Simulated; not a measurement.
**WS2(101) (R3m bulk, slab 7 Å thick) with one adsorbed SiH3 in a 2 × 1 cell: what a tunnelling microscope would see**

Aim: relax WS2(101) (R3m bulk, slab 7 Å thick) with one adsorbed SiH3 in a 2 × 1 cell, then simulate its STM images at several biases, and see how charge moves on adsorption.

Program: an electronic-structure code. Level of theory: DFT PBE, scalar-relativistic, plane waves, PAW. These are calculated values, not measurements.

## Step 1: The structure to begin with

The structure is triclinic, space group P1 (No. 1). Conventional cell: a = 6.316 Å, b = 6.427 Å, c = 26.714 Å, α = 90.00°, β = 90.00°, γ = 104.22°. S (site symmetry 1) has 2 W at 2.42 Å as nearest neighbours. S (site symmetry 1) has 2 W at 2.39 Å as nearest neighbours. Around W (site symmetry 1) lie 6 S at 2.39 to 2.42 Å. S (site symmetry 1) has 3 W at 2.42 Å as nearest neighbours. Only part of the 22 independent sites is listed.

Coordinates:

```cif
data_structure
_symmetry_space_group_name_H-M 'P1'
_symmetry_Int_Tables_number 1
_cell_length_a 6.3160
_cell_length_b 6.4274
_cell_length_c 26.7142
_cell_angle_alpha 90.000
_cell_angle_beta 90.000
_cell_angle_gamma 104.221
_cell_volume 1051.23
loop_
_atom_site_label
_atom_site_type_symbol
_atom_site_symmetry_multiplicity
_atom_site_Wyckoff_symbol
_atom_site_fract_x
_atom_site_fract_y
_atom_site_fract_z
_atom_site_occupancy
S1 S 1 a 0.07358 0.29432 0.33690 1
S2 S 1 a 0.57358 0.29432 0.33690 1
S3 S 1 a 0.44932 0.79729 0.35405 1
S4 S 1 a 0.94932 0.79729 0.35405 1
W1 W 1 a 0.26606 0.06423 0.37933 1
W2 W 1 a 0.76606 0.06423 0.37933 1
S5 S 1 a 0.33964 0.35855 0.43818 1
S6 S 1 a 0.83964 0.35855 0.43818 1
S7 S 1 a 0.21538 0.86152 0.45532 1
S8 S 1 a 0.71538 0.86152 0.45532 1
W3 W 1 a 0.03211 0.12846 0.48061 1
W4 W 1 a 0.53211 0.12846 0.48061 1
S9 S 1 a 0.10569 0.42278 0.53945 1
S10 S 1 a 0.60569 0.42278 0.53945 1
S11 S 1 a 0.48144 0.92575 0.55660 1
S12 S 1 a 0.98144 0.92575 0.55660 1
W5 W 1 a 0.29817 0.19269 0.58188 1
W6 W 1 a 0.79817 0.19269 0.58188 1
Si1 Si 1 a 0.98144 0.92575 0.64402 1
H1 H 1 a 0.75377 0.89137 0.66310 1
H2 H 1 a 0.07656 0.75061 0.66310 1
H3 H 1 a 0.11398 0.13527 0.66310 1
```

Slab cut from the bulk at the bulk's listed lattice constants, lower half held.

## Step 2: Relaxing the atoms

input.yaml

```yaml
crystal:
  lattice:
    - [6.31600154, 0.0, 0.0]
    - [-1.57900038, 6.23038662, 0.0]
    - [0.0, 0.0, 26.714150568]
  atoms:
    - { symbol: S, position: [0.073579335, 0.29431733, 0.3369001001] }
    - { symbol: S, position: [0.573579335, 0.29431733, 0.3369001001] }
    - { symbol: S, position: [0.449322845, 0.79729139, 0.3540459462] }
    - { symbol: S, position: [0.949322845, 0.79729139, 0.3540459462] }
    - { symbol: W, position: [0.266057375, 0.06422949, 0.3793342971] }
    - { symbol: W, position: [0.766057375, 0.06422949, 0.3793342971] }
    - { symbol: S, position: [0.339636705, 0.35854682, 0.438175022] }
    - { symbol: S, position: [0.839636705, 0.35854682, 0.438175022] }
    - { symbol: S, position: [0.21538022, 0.86152088, 0.4553208681] }
    - { symbol: S, position: [0.71538022, 0.86152088, 0.4553208681] }
    - { symbol: W, position: [0.032114745, 0.12845898, 0.480609219] }
    - { symbol: W, position: [0.532114745, 0.12845898, 0.480609219] }
    - { symbol: S, position: [0.10569408, 0.42277632, 0.539449944] }
    - { symbol: S, position: [0.60569408, 0.42277632, 0.539449944] }
    - { symbol: S, position: [0.48143759, 0.92575037, 0.5565957901] }
    - { symbol: S, position: [0.98143759, 0.92575037, 0.5565957901] }
    - { symbol: W, position: [0.29817212, 0.19268847, 0.5818841409] }
    - { symbol: W, position: [0.79817212, 0.19268847, 0.5818841409] }
    - { symbol: Si, position: [0.98143759, 0.92575037, 0.6440234927], spin: 1.0 }
    - { symbol: H, position: [0.7537705538, 0.8913718928, 0.6630998999] }
    - { symbol: H, position: [0.0765578304, 0.7506102597, 0.6630998999] }
    - { symbol: H, position: [0.1139843858, 0.1352689575, 0.6630998999] }
basis:
  ecutwfc: 600.0
  fft_grid_basis: typed
kpoints:
  mp_grid: { grid: [4, 4, 1] }
hamiltonian:
  xc: pbe
  pseudopotentials: { kind: paw }
scf:
  occupations: { method: gaussian, width: 0.05 }
output:
  forces: true
  eigenvalues: true
  populations: true
efield:
  axis: 3
  dipole_correction: true
  ramp_width: 0.04
magnetization:
  spin_polarized: true
relax:
  adjacent_minimum: "off"
  f_tol: 0.04
  max_steps: 40
  constraints: [{ sites: [0, 1, 2, 3, 4, 5, 6, 7] }]
```

The run is started by

```sh
dft run input.yaml --threads 4 --pin off --max-ram 8847MiB --backend cpu --events-out ev --progress --plain --runs-dir out
```

The program printed:

```text
Warning: RAYON_NUM_THREADS=4 ignored (pool sized by the plan → 4); use --threads N
Engine: dft, x86_64-unknown-linux-gnu
Pseudopotentials: kind: paw
Pseudopotential: S, paw, valence charge 6, recommended cutoff 420 eV (normal), S.paw
Pseudopotential: W, paw, valence charge 14, recommended cutoff 420 eV (normal), W.paw
Pseudopotential: Si, paw, valence charge 4, recommended cutoff 420 eV (normal), Si.paw
Pseudopotential: H, paw, valence charge 1, recommended cutoff 420 eV (normal), H.paw
Functional definition: PBE
  parameter kappa = 0.804
  parameter beta = 0.06672455060314922
  exchange = pbe_x(kappa = kappa, mu = beta*pi^2/3)
  correlation = pbe_c(beta = beta)
Crystal: 22 atoms, lattice volume = 1051.232 Å³
Basis set: ecut = 600 eV, 35077 PW (Γ), exchange–correlation on 108×108×432 points (8 copies of the dense FFT grid, shifted against one another)
Bands: 104, of which v1, the nominal top of the filled ones, is band 82 counted from 1 (81 counted from 0)
Symmetry: 1 space group operations
k-points: 10 of 16 (time reversal used)
Non-local potential: S, projectors of the file, l = 0: 2, l = 1: 2, l = 2: 2
Non-local potential: W, projectors of the file, l = 0: 3, l = 1: 2, l = 2: 2, l = 3: 1
Non-local potential: Si, projectors of the file, l = 0: 2, l = 1: 2, l = 2: 2
Non-local potential: H, projectors of the file, l = 0: 2, l = 1: 1
PAW form: soft (Blöchl's): semilocal exchange-correlation on the pseudo side does not see the compensation charge
PAW one-centre angular grid: S, 110 points (default); XC on 64 Gauss nodes
PAW one-centre angular grid: W, 590 points (default); XC on 64 Gauss nodes
PAW one-centre angular grid: Si, 110 points (default); XC on 64 Gauss nodes
PAW one-centre angular grid: H, 110 points (default); XC on 64 Gauss nodes
Initial density: superposition of atomic densities (neutral atoms: chi_scale 0, normalization atom)
Starting moments: Σ|m| = 1 μB on 1 of 22 sites
Initial wavefunctions: pseudopotential atomic-orbital guess
Functional: x = pbe(κ = 0.804, μ = 0.2195149727645171), c = pbe(β = 0.06672455060314922)
SCF iter   1: F=—  HF=-73824.420209 eV  |F-HF|=—  |Δ(HF+E_count)|=         —  Δρ=1.74e-2 (↑1.69e-2 ↓1.74e-2)  dr2=3.42e1  dr2_m=4.92e-2  M=0.419 μB ∫|m|=0.484 μB  β_m=0.52  ethr=3.10e-3  p=-0.000 e·Å  D=-4.45e-9 V/Å  ΔV_dip=0.00 eV  dr2_dipole=9.08e0  V_vac-E_F(+/−)=5.81/5.81 eV  ⟨swp⟩=7.2  Hψ=9476  notcnv=0  defer=27
Mixer restart at iter 1: flushing history
efield: sawtooth ramp at fractional position 0.9800 (placed from the atoms, in the widest stretch of the axis that holds none; the zero of the levels goes with the place), width 0.0400; the density the first Hamiltonian is built on has a dipole p = -0.000 e·Å; the dipole correction subtracts the counter field D = -4.45e-9 V/Å, which shifts the + side's vacuum level by +0.00 eV against the − side's; the planar-averaged density in the ramp window peaks in size at 2.5e-8 e/Å³
preconditioner: auto → LDOS  [metal: Δε(μ)=0.037 eV  Ē_g=8.413 eV  σ=0.050 eV  W_gap=0.38  n_scr=124 (ndim 8)  ℏωp=12.3 eV  f_vac=0.586  D(μ)=8.92/eV (n_scr^D=34)]
spin=Collinear: LDOS preconditioning applied to the charge; magnetization (m = ρ↑ − ρ↓) channel mixes plain (no charge-response kernel on spin).
SCF iter   2: F=—  HF=-73821.950984 eV  |F-HF|=—  |Δ(HF+E_count)|=    2.47e0  Δρ=1.08e-2 (↑1.07e-2 ↓1.08e-2)  dr2=1.49e1  dr2_m=1.47e-2  M=0.314 μB ∫|m|=0.381 μB  β_m=0.44  ethr=3.10e-3  p=0.188 e·Å  D=3.24e-2 V/Å  ΔV_dip=-0.86 eV  dr2_dipole=4.27e0  V_vac-E_F(+/−)=5.27/6.13 eV  ⟨swp⟩=2.9  Hψ=3533  notcnv=0  defer=333
density mixer auto → msr1: a metal under ldos (density of states about μ 0.68 of a free-electron gas's, 124 screened modes)
SCF iter   3: F=—  HF=-73821.905417 eV  |F-HF|=—  |Δ(HF+E_count)|=   4.56e-2  Δρ=7.62e-3 (↑7.62e-3 ↓7.59e-3)  dr2=2.43e1  dr2_m=2.48e-3  M=0.145 μB ∫|m|=0.198 μB  β_m=0.43  ethr=3.10e-3  p=0.477 e·Å  D=8.21e-2 V/Å  ΔV_dip=-2.19 eV  dr2_dipole=7.57e0  V_vac-E_F(+/−)=4.06/6.25 eV  ⟨swp⟩=3.0  Hψ=3176  notcnv=0  defer=333
[... 59 lines left out ...]
  E_aug_tail   = -0.000290  (compensation charges beyond the density's cutoff)
  E_efield     = 0.009524  (sawtooth field / dipole correction)
  E_vefield    = 6.212933  (∫n·V_field dr)
  E_ewald      = 52809.614117
  E_smearing   = -0.012942  (= −TS)
  E_closure    = 0.000000  (closes the sum)
  Σ components = -73824.628512   (vs F -73824.628512, Δ=0.00e0)
--- Forces (eV/Å), atoms counted from 1 ---
  atom   1  S      0.00774464    -0.73734200     0.01393442
  atom   2  S      0.00194273    -0.73641969     0.00523988
  atom   3  S     -0.01050242     0.42852484    -0.29153662
  atom   4  S     -0.01458731     0.40990661    -0.24332242
  atom   5  W     -0.03719073     0.28148973     0.09324642
  atom   6  W      0.03467921     0.25949182     0.12631218
  atom   7  S      0.07893100     0.02565908     0.18334695
  atom   8  S     -0.06873121     0.06999603     0.12113316
  atom   9  S      0.00211016     0.00311077    -0.00328048
  atom  10  S     -0.00529643     0.00465574    -0.00251655
  atom  11  W      0.00085746     0.00857312    -0.00223650
  atom  12  W      0.00507865    -0.01274271     0.00175498
  atom  13  S      0.00079035    -0.00898360    -0.00499927
  atom  14  S     -0.00080934    -0.00328043     0.00377052
  atom  15  S     -0.00157103     0.00685008    -0.00365945
  atom  16  S     -0.00227861     0.00916791     0.01028508
  atom  17  W      0.00717314    -0.00304681    -0.01814133
  atom  18  W      0.00339569    -0.00332588     0.00269933
  atom  19  Si    -0.00953116    -0.01454567     0.00228478
  atom  20  H      0.01323187     0.00481839     0.00753856
  atom  21  H      0.00084337     0.00882697     0.00238827
  atom  22  H     -0.00627968    -0.00138793    -0.00424702
  max |Σ_I F_I| component: 5.10e-6 eV/Å
--- Band table (eV; the first three rows and the last of 20) ---
[... 4 lines left out ...]
--- Relaxed structure (18 steps of the walk, 18 accepted, 0 SCFs on fresh bases) ---
  F+E_penalty+E_count = -73824.62851242 eV   max|allowed force component| = 1.814e-2 eV/Å
  atoms:
    - { symbol: S, position: [0.07357933499999998, 0.29431733, 0.3369001001] }
    - { symbol: S, position: [0.573579335, 0.29431733, 0.3369001001] }
    - { symbol: S, position: [0.449322845, 0.79729139, 0.3540459462] }
    - { symbol: S, position: [0.949322845, 0.79729139, 0.3540459462] }
    - { symbol: W, position: [0.26605737499999993, 0.06422949000000001, 0.3793342971] }
    - { symbol: W, position: [0.7660573750000002, 0.06422949000000001, 0.3793342971] }
    - { symbol: S, position: [0.33963670500000004, 0.35854682000000004, 0.438175022] }
    - { symbol: S, position: [0.839636705, 0.35854682000000004, 0.438175022] }
    - { symbol: S, position: [0.21920210905971982, 0.8683661629142168, 0.45784606712783976] }
    - { symbol: S, position: [0.7143534379415166, 0.8676548796453784, 0.4579890643292898] }
    - { symbol: W, position: [0.033689888685601306, 0.1386944588560522, 0.48272540899349103] }
    - { symbol: W, position: [0.5353308222953752, 0.14084750023009449, 0.48363984200049975] }
    - { symbol: S, position: [0.10778397116018276, 0.43867799921591677, 0.5414618433866728] }
    - { symbol: S, position: [0.6085198812318467, 0.4339439647925207, 0.5464683866336687] }
    - { symbol: S, position: [0.4803872633183045, 0.9399849104721979, 0.5631046263877988] }
    - { symbol: S, position: [0.9793163246802855, 0.924567588236281, 0.5593085458319359] }
    - { symbol: W, position: [0.2850430453400112, 0.205105528765146, 0.5822291751928529] }
    - { symbol: W, position: [0.8112605560940233, 0.20302016498109493, 0.5828209222576358] }
    - { symbol: Si, position: [1.067049448040385, 1.1259889647670933, 0.6616151592637344] }
    - { symbol: H, position: [0.7933628736015756, 1.1037752030535142, 0.6474521293360465] }
    - { symbol: H, position: [-0.0020249849195810576, 0.9083471659610853, 0.6853768397284349] }
    - { symbol: H, position: [0.08363813941212339, 0.2846668971876185, 0.7037667000100208] }
--- Löwdin populations: 22 sites ---
  site symbol       q [e]    m [muB]
     0      S      6.1920     0.1327
     1      S      6.1903     0.1419
     2      S      6.1831     0.1245
     3      S      6.1839     0.1126
     4      W     13.3579    -0.0146
     5      W     13.3578    -0.0131
     6      S      6.0750     0.0098
     7      S      6.0745     0.0092
     8      S      6.0985     0.0121
     9      S      6.0988     0.0099
    10      W     13.5413     0.0044
    11      W     13.5371     0.0494
    12      S      6.0964     0.0223
    13      S      6.1812    -0.0072
    14      S      6.1265     0.0023
    15      S      6.0377     0.0247
    16      W     13.5445     0.1175
    17      W     13.5128     0.1545
    18     Si      3.8531     0.0189
    19      H      1.0985     0.0075
    20      H      1.0568    -0.0039
    21      H      1.0626    -0.0006
  spilling = 0.009446 (of n_electrons = 163.000000)
```

It took 25 min on 4 threads of Intel Xeon 6975P-C (Granite Rapids), shared host; peak memory 5.5 GiB.

The steps of the relaxation:

```
step  E - E(step 1) (eV/cell)  largest force component (eV/Å)
   1                   0.0000                          1.3613
   2                  -0.6904                          0.9697
   3                  -1.2213                          1.0915
   4                  -1.7261                          1.0745
   5                  -2.1662                          0.8600
   6                  -2.5829                          0.7704
   7                  -2.8432                          0.5153
   8                  -3.0168                          0.3632
   9                  -3.1195                          0.2118
  10                  -3.1864                          0.1364
  11                  -3.2306                          0.0707
  12                  -3.2538                          0.0596
  13                  -3.2591                          0.1802
  14                  -3.2689                          0.1065
  15                  -3.2714                          0.0656
  16                  -3.2730                          0.0821
  17                  -3.2744                          0.0182
  18                  -3.2744                          0.0181
```

Step 1 is the start.

A dipole layer in the vacuum cancels the field that periodic copies would set up if the slab's two faces differ.

Atoms 1, 2, 3, 4, 5, 6, 7, 8 (counted from 1; the input counts from 0) are held at their places.

Read from this run: work function 4.66 eV (top face), 6.19 eV (bottom face); dipole along +c 0.333 e·Å per cell.

(Continued in part 2 of 4.)
